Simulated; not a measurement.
**BGePH (doublet): one geometry, many settings at distance Ge2–H4 = 1.435 Å**

What do other methods and options give for BGePH (doublet) at this geometry, and how long do they take?

Computed with an electronic-structure code, Gaussian basis. Level: the settings change from run to run.

21 further runs of the same task are left out: 2 for a mislabelled method, 13 that didn't finish, 6 set aside as unsound or not needed.

**1. The geometry**

The geometry derives from a PBE0/def2-TZVP stationary point (not a proven minimum). One bond is set to the value named and the two fragments are kept rigid. No spin-orbit coupling is included. The filled d shell of Ge may be among the frozen orbitals whatever the setting's name suggests; the logs give the count.

4 atoms, charge 0, spin multiplicity 2.

Atoms are counted from 1 here; the program's logs count them from 0.

Bond lengths: B1–Ge2 2.043 Å, B1–P3 1.739 Å, Ge2–P3 2.391 Å, Ge2–H4 1.435 Å. Angles: Ge2–B1–P3 78.0°, B1–Ge2–P3 45.3°, B1–Ge2–H4 131.9°, P3–Ge2–H4 86.6°, B1–P3–Ge2 56.7°.

**2. CASCI(5,4)/STO-3G**

Contents of in.yaml:

```yaml
crystal:
  periodic: [false, false, false]
  atoms:
    - {symbol: B, position_ang: [0.000000, -1.245834, -0.805854]}
    - {symbol: Ge, position_ang: [0.000000, 0.034318, 0.785887]}
    - {symbol: P, position_ang: [0.000000, 0.306615, -1.589921]}
    - {symbol: H, position_ang: [0.000000, 1.467179, 0.864215]}
basis:
  gaussian: {orbitals: STO-3G}
magnetization: {spin_polarized: false, initial_magnetization: 1}
correlation: {active_space: {window: {electrons: 5, orbitals: 4}, fixed_orbitals: true}}
```

The run is started by

```
$ dft run in.yaml --threads 1 --pin off --events-out ev --progress --plain --max-ram 2393MiB
```

The program printed:

```text
Functional definition: HF
  name "HF"
  cite "Fock, Z. Phys. 61, 126 (1930) doi:10.1007/BF01340294"
  parent pbe
  exchange = exact_x
  correlation = 0
352 factors; integrals over basis functions are off by at most 3.9e-5 eV
mean field evaluation 1: about -65671.8184 eV, gradient 9.4e0 eV
mean field evaluation 2: about -65671.8423 eV, gradient 9.4e0 eV
mean field evaluation 4: about -65673.0782 eV, gradient 3.4e0 eV
mean field evaluation 8: about -65673.2720 eV, gradient 9.3e-4 eV
mean field evaluation 16: about -65670.5573 eV, gradient 1.1e-4 eV
mean field evaluation 32: about -65671.2611 eV, gradient 2.8e0 eV
mean field -65673.27143315 eV, -2413.4482102261 hartree, gradient 6.8e-6 eV, S^2 0.750000; 5 other end points of the search recorded, 0 dependent functions left out
reference -65673.27143315 eV, -2413.4482102261 hartree; 27, 26 occupied and 6, 7 virtual orbitals, 352 factors
state -65673.70598862 eV, -2413.4641798451 hartree
Total energy: -65673.70598862 eV, -2413.4641798451 hartree
```

Run time: 2.7 s. Hardware: 1 thread of AMD EPYC 7R43, shared host.

From the report: 12 determinants; active occupations 1.98, 1.94, 1.00, 0.07.

**3. CASSCF(3,7)/STO-3G**

in.yaml: that of step 2 with these lines changed.

```diff
@@ -10,2 +10,3 @@
 magnetization: {spin_polarized: false, initial_magnetization: 1}
-correlation: {active_space: {window: {electrons: 5, orbitals: 4}, fixed_orbitals: true}}
+correlation: {active_space: {window: {electrons: 3, orbitals: 7}}}
+scf: {lower_state_search: off}
```

Launched as before.

The program printed:

```text
Functional definition: HF
  name "HF"
  cite "Fock, Z. Phys. 61, 126 (1930) doi:10.1007/BF01340294"
  parent pbe
  exchange = exact_x
  correlation = 0
these checks for a lower state are left out or cut short: stability, starts, cluster_reference, orbital_swaps, neighbouring_geometries, increment
352 factors; integrals over basis functions are off by at most 3.9e-5 eV
mean field evaluation 1: about -65671.8184 eV, gradient 9.4e0 eV
mean field evaluation 2: about -65671.8423 eV, gradient 9.4e0 eV
mean field evaluation 4: about -65673.0782 eV, gradient 3.4e0 eV
mean field evaluation 8: about -65673.2720 eV, gradient 9.3e-4 eV
mean field -65673.27143315 eV, -2413.4482102261 hartree, gradient 6.8e-6 eV, S^2 0.750000; 0 other end points of the search recorded, 0 dependent functions left out
reference -65673.27143315 eV, -2413.4482102261 hartree; 27, 26 occupied and 6, 7 virtual orbitals, 352 factors
state -65674.27856599 eV, -2413.4852216754 hartree
Total energy: -65674.27856599 eV, -2413.4852216754 hartree
Checks for a lower state left out: stability, starts, cluster_reference, orbital_swaps, neighbouring_geometries, increment
```

It took 2.4 s on 1 thread of AMD EPYC 7R43, shared host.

From the report: 147 determinants; active occupations 1.88, 0.99, 0.10, 0.02, 0.00, 0.00, 0.00.

**4. MP2 on ROHF/STO-3G**

in.yaml: that of step 3 with these lines changed.

```diff
@@ -10,3 +10,5 @@
 magnetization: {spin_polarized: false, initial_magnetization: 1}
-correlation: {active_space: {window: {electrons: 3, orbitals: 7}}}
-scf: {lower_state_search: off}
+correlation: {method: mp2, electrons: valence}
+accuracy: high
+scf: {lower_state_search: full}
+output: {forces: true}
```

Launched as before.

The program printed, shortened:

```text
Functional definition: HF
  name "HF"
  cite "Fock, Z. Phys. 61, 126 (1930) doi:10.1007/BF01340294"
  parent pbe
[...]
537 factors; integrals over basis functions are off by at most 3.4e-9 eV
[...]
mean field -65673.27158573 eV, -2413.4482158331 hartree, gradient 3.1e-8 eV, S^2 0.750000; 12 other end points of the search recorded, 0 dependent functions left out
[...]
15 core orbitals not correlated: weight in the atoms' cores, before any rotation towards them, 1.000 or more for the frozen orbitals, at most 0.000 for the correlated occupied ones
reference -65673.27158573 eV, -2413.4482158331 hartree; 12, 11 occupied and 6, 7 virtual orbitals, 537 factors
second order -3.89144366 eV of doubles, -0.03632719 eV of singles
[...]
Total energy: -65677.19935658 eV, -2413.5925587495 hartree
Atom 0 at     0.000000    -1.245834    -0.805854 Å, force     0.000000     0.856339     1.531436 eV/Å
Atom 1 at     0.000000     0.034318     0.785887 Å, force    -0.000000    -0.974680    -2.531298 eV/Å
Atom 2 at     0.000000     0.306615    -1.589921 Å, force    -0.000000     0.067272     0.853972 eV/Å
Atom 3 at     0.000000     1.467179     0.864215 Å, force     0.000000     0.051068     0.145890 eV/Å
Dipole moment:     0.000000     0.220261    -0.044329 e Å
```

Wall time 8 s (1 thread of AMD EPYC 7R43, shared host).

**5. CCSD(T) on UHF/cc-pVDZ**

Contents of in.yaml:

```yaml
crystal:
  periodic: [false, false, false]
  atoms:
    - {symbol: B, position_ang: [0.000000, -1.245834, -0.805854]}
    - {symbol: Ge, position_ang: [0.000000, 0.034318, 0.785887]}
    - {symbol: P, position_ang: [0.000000, 0.306615, -1.589921]}
    - {symbol: H, position_ang: [0.000000, 1.467179, 0.864215]}
basis:
  gaussian: {orbitals: cc-pVDZ}
magnetization: {spin_polarized: true, initial_magnetization: 1}
hamiltonian: {pseudopotentials: {relativity: scalar}}
correlation: {method: ccsd_t, electrons: outside_noble_gas, diis_vectors: 2}
```

The command is unchanged.

The program printed, shortened:

```text
Functional definition: HF
  name "HF"
  cite "Fock, Z. Phys. 61, 126 (1930) doi:10.1007/BF01340294"
  parent pbe
[...]
697 factors; integrals over basis functions are off by at most 1.2e-3 eV
[...]
mean field -66914.92137273 eV, -2459.0780038852 hartree, gradient 3.0e-6 eV, S^2 0.954439; 8 other end points of the search recorded, 0 dependent functions left out
determinant -66914.92137273 eV, -2459.0780038852 hartree, with singles and doubles -66922.83352527 eV, -2459.3687701279 hartree
determinant -66912.88189810 eV, -2459.0030545747 hartree, with singles and doubles -66920.77766530 eV, -2459.2932186673 hartree
determinant -66912.67552836 eV, -2458.9954706269 hartree, with singles and doubles -66920.12210663 eV, -2459.2691273309 hartree
determinant -66912.21301432 eV, -2458.9784735493 hartree, with singles and doubles -66920.06131004 eV, -2459.2668930973 hartree
20 core orbitals not correlated: weight in the atoms' cores, before any rotation towards them, 0.999 or more for the frozen orbitals, at most 0.000 for the correlated occupied ones
reference -66914.92137273 eV, -2459.0780038852 hartree; 7, 6 occupied and 37, 38 virtual orbitals, 697 factors
second order -6.97568629 eV of doubles, -0.00000000 eV of singles
cycle   1  -7.91239538 eV  change   -2.4e-4 eV  update   2.8e-3
[...]
cycle  12  -7.91492860 eV  change    6.2e-6 eV  update   3.9e-6
perturbative correction -0.48025473 eV, -0.0176490359 hartree
Total energy: -66923.31655606 eV, -2459.3865211820 hartree
Relativity: scalar
```

Run time: 25 s. Hardware: 1 thread of AMD EPYC 7R43, shared host.

From the report: ⟨S²⟩ of the determinant 0.954 (pure doublet: 0.75); correlation -8.3952 eV; T1 0.044; largest double amplitude 0.07.

**6. CCSDT(Q) on UHF/STO-3G**

in.yaml: that of step 5 with these lines changed.

```diff
@@ -8,5 +8,5 @@
 basis:
-  gaussian: {orbitals: cc-pVDZ}
+  gaussian: {orbitals: STO-3G}
 magnetization: {spin_polarized: true, initial_magnetization: 1}
-hamiltonian: {pseudopotentials: {relativity: scalar}}
-correlation: {method: ccsd_t, electrons: outside_noble_gas, diis_vectors: 2}
+correlation: {method: ccsdt_q, electrons: outside_noble_gas}
+output: {forces: true}
```

Same command.

The program printed, shortened:

```text
Functional definition: HF
  name "HF"
  cite "Fock, Z. Phys. 61, 126 (1930) doi:10.1007/BF01340294"
  parent pbe
[...]
512 factors; integrals over basis functions are off by at most 4.1e-8 eV
[...]
mean field -65673.60867035 eV, -2413.4606034646 hartree, gradient 2.2e-6 eV, S^2 1.189203; 9 other end points of the search recorded, 0 dependent functions left out
determinant -65673.60867035 eV, -2413.4606034646 hartree, with singles and doubles -65677.64086706 eV, -2413.6087839606 hartree
determinant -65672.99122569 eV, -2413.4379127918 hartree, with singles and doubles -65676.25714262 eV, -2413.5579330252 hartree
determinant -65671.55911876 eV, -2413.3852838327 hartree, with singles and doubles -65675.17972981 eV, -2413.5183388348 hartree
determinant -65671.53845128 eV, -2413.3845243170 hartree, with singles and doubles -65675.80923448 eV, -2413.5414727049 hartree
[...]
20 core orbitals not correlated, not the lowest: weight in the atoms' cores, before any rotation towards them, 0.743 or more for the frozen orbitals, at most 0.229 for the correlated occupied ones
reference -65673.60867035 eV, -2413.4606034646 hartree; 7, 6 occupied and 6, 7 virtual orbitals, 512 factors
second order -2.96826902 eV of doubles, -0.00000000 eV of singles
cycle   1  -3.32297016 eV  change   -3.5e-1 eV  update   1.3e-1
[...]
cycle  23  -4.28727957 eV  change    3.0e-7 eV  update   2.2e-7
perturbative correction -0.03114319 eV, -0.0011444911 hartree
[...]
Total energy: -65677.92709311 eV, -2413.6193025737 hartree
Atom 0 at     0.000000    -1.245834    -0.805854 Å, force    -0.000000     0.782323     0.846160 eV/Å
Atom 1 at     0.000000     0.034318     0.785887 Å, force    -0.000000    -1.042282    -1.714565 eV/Å
Atom 2 at     0.000000     0.306615    -1.589921 Å, force    -0.000000    -0.231235     0.705264 eV/Å
Atom 3 at     0.000000     1.467179     0.864215 Å, force    -0.000000     0.491193     0.163141 eV/Å
Dipole moment:     0.000000     0.204039    -0.018657 e Å
```

It took 26 s on 1 thread of AMD EPYC 7R43, shared host.

From the report: ⟨S²⟩ of the determinant 1.189 (pure doublet: 0.75); correlation -4.3184 eV; T1 0.070; largest double amplitude 0.12.

**7. All runs side by side**

```csv
level,correlated,functions,energy (eV),time
"CASCI(5,4)/STO-3G",,33,-65673.7060,2.7 s
"CASSCF(3,7)/STO-3G",,33,-65674.2786,2.4 s
MP2 on ROHF/STO-3G,valence,33,-65677.1994,8 s
CCSD(T) on UHF/cc-pVDZ (relativity set),outside noble gas,64,-66923.3166,25 s
CCSDT(Q) on UHF/STO-3G,outside noble gas,33,-65677.9271,26 s
```

**8. Summary of results**

| quantity | value |
| --- | --- |
| runs | 5 |
| quickest | CASSCF(3,7)/STO-3G, 2.4 s |
| slowest | CCSDT(Q) on UHF/STO-3G, 26 s |

**Reading.** Total energies in different bases, with other cores or another treatment of relativity can't be set against each other. CCSDT(Q) on UHF/STO-3G took 11 times as long as CASSCF(3,7)/STO-3G; the jobs differ in more than the method.
